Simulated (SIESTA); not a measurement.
Wanted: the native input for a SIESTA 5.4.2 run.

```yaml
Task: single point
Functional: PBEsol
Potentials_or_basis: PseudoDojo 0.4 standard (PBEsol files)
Basis: DZP (energy shift 0.003 Ry; two zetas on semicore shells)
Grid_cutoff: 800 Ry
Energy_shift: 0.003 Ry
k_mesh: 10 × 10 × 9
Occupations: fermi-dirac, width 0.05 eV
Spin: collinear spin, ferromagnetic start
Starting_moments: "[3.0, 0.0, 0.0] μB"
```

The system is FeB2.

```
CELL_PARAMETERS angstrom
3.04500 0.00000 0.00000
-1.52250 2.63705 0.00000
0.00000 0.00000 3.03500
ATOMIC_POSITIONS crystal
Fe 0.00000 0.00000 0.00000
B 0.66667 0.33333 0.50000
B 0.33333 0.66667 0.50000
```

These files were run (other wordings do the same):

FeB2.fdf

```
SystemName                      FeB2
SystemLabel                     FeB2
NumberOfSpecies                 2
NumberOfAtoms                   3
%block ChemicalSpeciesLabel
  1  26 Fe
  2   5 B
%endblock ChemicalSpeciesLabel

LatticeConstant                 1.0 Ang
%block LatticeVectors
     3.0450000000     0.0000000000     0.0000000000
    -1.5225000000     2.6370473545     0.0000000000
     0.0000000000     0.0000000000     3.0350000000
%endblock LatticeVectors
AtomicCoordinatesFormat         Fractional
%block AtomicCoordinatesAndAtomicSpecies
     0.0000000000     0.0000000000     0.0000000000  1  Fe
     0.6666666667     0.3333333333     0.5000000000  2  B
     0.3333333333     0.6666666667     0.5000000000  2  B
%endblock AtomicCoordinatesAndAtomicSpecies

%block kgrid.MonkhorstPack
   10   0   0  0.0
    0  10   0  0.0
    0   0   9  0.0
%endblock kgrid.MonkhorstPack
XC.Functional                   GGA
XC.Authors                      PBEsol
PAO.BasisSize                   DZP
PAO.EnergyShift                 0.003 Ry
Mesh.Cutoff                     800 Ry
Spin                            polarized
%block DM.InitSpin
    1   3.000
    2   0.000
    3   0.000
%endblock DM.InitSpin
OccupationFunction              FD
ElectronicTemperature           0.05 eV
MaxSCFIterations                200
SCF.MustConverge                false
SCF.Mixer.Method                Pulay
SCF.Mixer.Weight                0.1
SCF.Mixer.History               10
SCF.DM.Tolerance                5.0e-05
SCF.H.Tolerance                 1.0e-03 eV
WriteForces                     true
Charge.Mulliken                 end
%block PAO.Basis
  Fe 5
  n=3 0 2
    2.625 0.000
  n=4 0 2
    7.520 0.000
  n=3 1 2
    2.943 0.000
  n=4 1 1
    7.520
  n=3 2 2
    4.859 0.000
%endblock PAO.Basis
```

Potentials or basis: PseudoDojo 0.4 standard (PBEsol files), DZP (energy shift 0.003 Ry; two zetas on semicore shells).

Command:

```console
$ siesta < FeB2.fdf > FeB2.out 2>&1
```

Results of the run:

* Pressure: -14.0 GPa
* Band gap on the k mesh: none (metal or under the smearing width)
* Net moment: 2.40 μB per cell
* Site moments: Fe +2.30; B +0.05 μB

Caveat: short orbitals over semicore shells can move pressures by several GPa; the basis of atomic orbitals isn't converged, which shifts pressures, moduli and gaps; a cell with one magnetic atom can't hold antiferromagnetic order, which such compounds often take.

Run time: 8.2 min on 1 thread of Arm Neoverse V1, on a shared host, peak memory 0.39 GiB.
